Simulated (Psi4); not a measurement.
# wB97X/def2-TZVPPD (core potential) run of HI (SMILES I)

Aim: the vertical electron affinity of HI at wB97X/def2-TZVPPD (core potential), from 2 runs. 

Program for the calculation: Psi4 1.11.

3 further runs of the same task are left out: 2 that didn't finish, 1 set aside as unsound or not needed.

**Experimental background.**

From NIST CCCBDB, for the gas: dipole moment 0.45 D.

How close the calculation comes is told below.

## 1. The structure to begin with

HI: 2 atoms, total charge 0, spin state singlet. SMILES: `I`. The coordinates come from a PBE0-D4/def2-TZVP relaxation.

Bond lengths: I1–H2 1.610 Å.

## 2. Energy and gradient at wB97X/def2-TZVPPD (core potential)

File hi.py:

```python
import psi4

psi4.set_memory(1600000000)
psi4.set_num_threads(1)
psi4.core.set_output_file('run.log', False)

molecule = psi4.geometry("""
I
H 1 1.609958
units angstrom
symmetry c1
""")

psi4.set_options({
    'puream': True,
    'e_convergence': 1e-09,
    'd_convergence': 1e-08,
    'scf_type': 'pk',
    'dft_radial_points': 99,
    'dft_spherical_points': 590,
})

e, wfn = psi4.gradient('wb97x/def2-TZVPPD', return_wfn=True)
psi4.oeprop(wfn, 'LOWDIN_CHARGES', 'MAYER_INDICES', 'DIPOLE')
print('gradient / Eh bohr^-1')
print(e.np.round(6))
print(f'energy = {wfn.energy():.10f} Eh')
for k, v in sorted(psi4.core.scalar_variables().items()):
    print(f'{k:45s} {v:18.10f}')
```

Launch:

```bash
python hi.py
```

run.log:

```text
[...]
    !!!  WARNING: ECP capability is in beta. Please check occupations closely.  !!!
[...]
  Running in c1 symmetry.
[...]
  Nuclear repulsion =    8.217251795854303
[...]
  Multiplicity = 1
[...]
  Nalpha       = 13
  Nbeta        = 13
[...]
    Number of basis functions: 76
[...]
   @RKS iter   1:  -298.00595036412898   -2.32775e+00   1.17885e-02 ADIIS/DIIS
[...]
   @RKS iter  12:  -298.35545397150315   -1.25056e-12   1.49546e-09 DIIS
[...]
    Orbital Energies [Eh]
    ---------------------
    Doubly Occupied:
       1A     -6.954251     2A     -4.987657     3A     -4.975659
       4A     -4.975659     5A     -2.044262     6A     -2.039740
       7A     -2.039740     8A     -2.029691     9A     -2.029691
      10A     -0.838912    11A     -0.507770    12A     -0.374883
      13A     -0.374883
[...]
  @RKS Final Energy:  -298.35545397150315
   => Energetics <=
    Nuclear Repulsion Energy =              8.2172517958543025
    One-Electron Energy =                -534.7105315692458589
    Two-Electron Energy =                 243.8927367801354080
    DFT Exchange-Correlation Energy =     -15.7549109782469845
    Empirical Dispersion Energy =           0.0000000000000000
    VV10 Nonlocal Energy =                  0.0000000000000000
    Total Energy =                       -298.3554539715031524
[...]
  -Total Gradient:
     Atom            X                  Y                   Z
    ------   -----------------  -----------------  -----------------
       1        0.000000001887     0.000000001618     0.000086970059
       2       -0.000000001755    -0.000000001495     0.001795737655
[...]
 Multipole Moments:
 ------------------------------------------------------------------------------------
     Multipole            Electronic (a.u.)      Nuclear  (a.u.)        Total (a.u.)
 ------------------------------------------------------------------------------------
 L = 1.  Multiply by 2.5417464519 to convert [e a0] to [Debye]
 Dipole X            :         -0.0000000            0.0000000           -0.0000000
 Dipole Y            :         -0.0000000            0.0000000           -0.0000000
 Dipole Z            :         -2.2434910            2.4191335            0.1756425
 Magnitude           :                                                    0.1756425
[...]
```

On the terminal:

```text
Memory set to   1.490 GiB by Python driver.
  Threads set to 1 by Python driver.
gradient / Eh bohr^-1
[[ 0.000e+00  0.000e+00  8.700e-05]
 [-0.000e+00 -0.000e+00  1.796e-03]]
energy = -298.3554539715 Eh
CURRENT ENERGY                                   -298.3554539715
CURRENT REFERENCE ENERGY                         -298.3554539715
DD SOLVATION ENERGY                                 0.0000000000
DFT FUNCTIONAL TOTAL ENERGY                      -298.3554539715
DFT TOTAL ENERGY                                 -298.3554539715
DFT VV10 ENERGY                                     0.0000000000
DFT XC ENERGY                                     -15.7549109782
GRID ELECTRONS ALPHA                               12.9999999959
GRID ELECTRONS BETA                                12.9999999959
GRID ELECTRONS TOTAL                               25.9999999917
NUCLEAR REPULSION ENERGY                            8.2172517959
ONE-ELECTRON ENERGY                              -534.7105315692
PCM POLARIZATION ENERGY                             0.0000000000
PE ENERGY                                           0.0000000000
SCF ITERATION ENERGY                             -298.3554539715
SCF ITERATIONS                                     12.0000000000
SCF TOTAL ENERGY                                 -298.3554539715
TWO-ELECTRON ENERGY                               243.8927367801
XC GRID RADIAL POINTS                              99.0000000000
XC GRID SPHERICAL POINTS                          590.0000000000
XC GRID TOTAL POINTS                           113183.0000000000
```

It took 9 s on 1 thread of Intel Xeon 6975P-C (Granite Rapids), shared host; peak memory 0.52 GiB.

## 3. The doublet anion: a single-point energy at U-wB97X/def2-TZVPPD (core potential)

File job.inp:

```
memory 1600 mb

molecule {
  -1 2
  I     -1.29238370     0.46449468    -0.65422318
  H      1.29238370    -0.46449468     0.65422318
  units bohr
  symmetry c1
  no_reorient
  no_com
}

set basis def2-TZVPPD
set reference uks
set puream true
set e_convergence 1e-09
set d_convergence 1e-08
set scf_type pk
set dft_radial_points 99
set dft_spherical_points 590
set maxiter 200

result, w = energy('wb97x', return_wfn=True)
oeprop(w, 'MAYER_INDICES', 'MULLIKEN_CHARGES', 'QUADRUPOLE', title='WB97X')
```

Launch:

```bash
psi4 job.inp job.out -n 1
```

job.out:

```text
[...]
    !!!  WARNING: ECP capability is in beta. Please check occupations closely.  !!!
[...]
  Running in c1 symmetry.
[...]
  Nuclear repulsion =    8.217251165212909
[...]
  Multiplicity = 2
[...]
  Nalpha       = 14
  Nbeta        = 13
[...]
    Number of basis functions: 76
[...]
   @UKS iter   1:  -297.77535270195750   -2.13001e+00   1.35056e-02 ADIIS/DIIS
[...]
   @UKS iter  28:  -298.31642130509306   -2.15437e-11   9.93932e-09 DIIS
[...]
   @S^2 Observed:                7.530862345E-01
[...]
    Orbital Energies [Eh]
    ---------------------
    Alpha Occupied:
       1A     -6.730909     2A     -4.761826     3A     -4.753595
       4A     -4.753595     5A     -1.819250     6A     -1.815812
       7A     -1.815812     8A     -1.809001     9A     -1.809001
      10A     -0.624174    11A     -0.297883    12A     -0.168729
      13A     -0.168729    14A      0.038406
    Alpha Virtual:
      15A      0.169536    16A      0.179558    17A      0.179558
      18A      0.249532    19A      0.310139    20A      0.310139
      21A      0.312803    22A      0.312803    23A      0.371287
      24A      0.388284    25A      0.465916    26A      0.465916
[...]
  @UKS Final Energy:  -298.31642130509306
   => Energetics <=
    Nuclear Repulsion Energy =              8.2172511652129092
    One-Electron Energy =                -540.3957733647598616
    Two-Electron Energy =                 249.6767675132518889
    DFT Exchange-Correlation Energy =     -15.8146666187980092
    Empirical Dispersion Energy =           0.0000000000000000
    VV10 Nonlocal Energy =                  0.0000000000000000
    Total Energy =                       -298.3164213050930584
[...]
 Multipole Moments:
 ------------------------------------------------------------------------------------
     Multipole            Electronic (a.u.)      Nuclear  (a.u.)        Total (a.u.)
 ------------------------------------------------------------------------------------
 L = 1.  Multiply by 2.5417464519 to convert [e a0] to [Debye]
 Dipole X            :         31.7836287          -31.0172088            0.7664199
 Dipole Y            :        -11.4233659           11.1478723           -0.2754936
 Dipole Z            :         16.0892856          -15.7013563            0.3879293
 Magnitude           :                                                    0.9021005
 L = 2.  Multiply by 1.3450342976 to convert [e a0^2] to [Debye ang]
 Quadrupole XX       :        -76.4182558           43.4266463          -32.9916095
 Quadrupole XY       :         17.9537436          -15.6079392            2.3458044
[...]
  Mulliken Charges: (a.u.)
   Center  Symbol    Alpha    Beta     Spin     Total
       1     I    13.48865 12.55091  0.93774 -1.03956
       2     H     0.51135  0.44909  0.06226  0.03956
   Total alpha = 14.00000, Total beta = 13.00000, Total charge = -1.00000
  Mayer Bond Indices:
  Total Bond Index:
  Irrep: 1 Size: 2 x 2
                 1                   2
[...]
```

Run time: 12 s. Hardware: 1 thread of Intel Xeon 6975P-C (Granite Rapids), shared host; peak memory 0.52 GiB.

## 4. Outcome

At wB97X/def2-TZVPPD (core potential):

| quantity | value |
| --- | --- |
| singlet HI: total energy | -298.35545 Eh |
| singlet HI: dipole moment | 0.45 D |
| singlet HI: HOMO energy | -10.20 eV |
| singlet HI: LUMO energy | 1.11 eV |
| singlet HI: HOMO–LUMO gap | 11.31 eV |
| doublet anion: total energy | -298.31642 Eh |
| doublet anion: HOMO energy (highest over α and β) | 1.05 eV |
| doublet anion: LUMO energy (lowest over α and β) | 4.61 eV |
| doublet anion: ⟨S²⟩ | 0.753 |
| vertical electron affinity (to the doublet anion) | -1.062 eV |

The anion lies 1.06 eV (102 kJ/mol) above the neutral: the electron isn't bound at this level, and such a value depends on the basis. At wB97X/def2-TZVPPD: The measured dipole moment is 0.45 D (NIST CCCBDB); the computed value is within 0.01 D. The HOMO (doublet anion) lies at positive energy, 1.05 eV; only total energies tell whether the electron is bound.
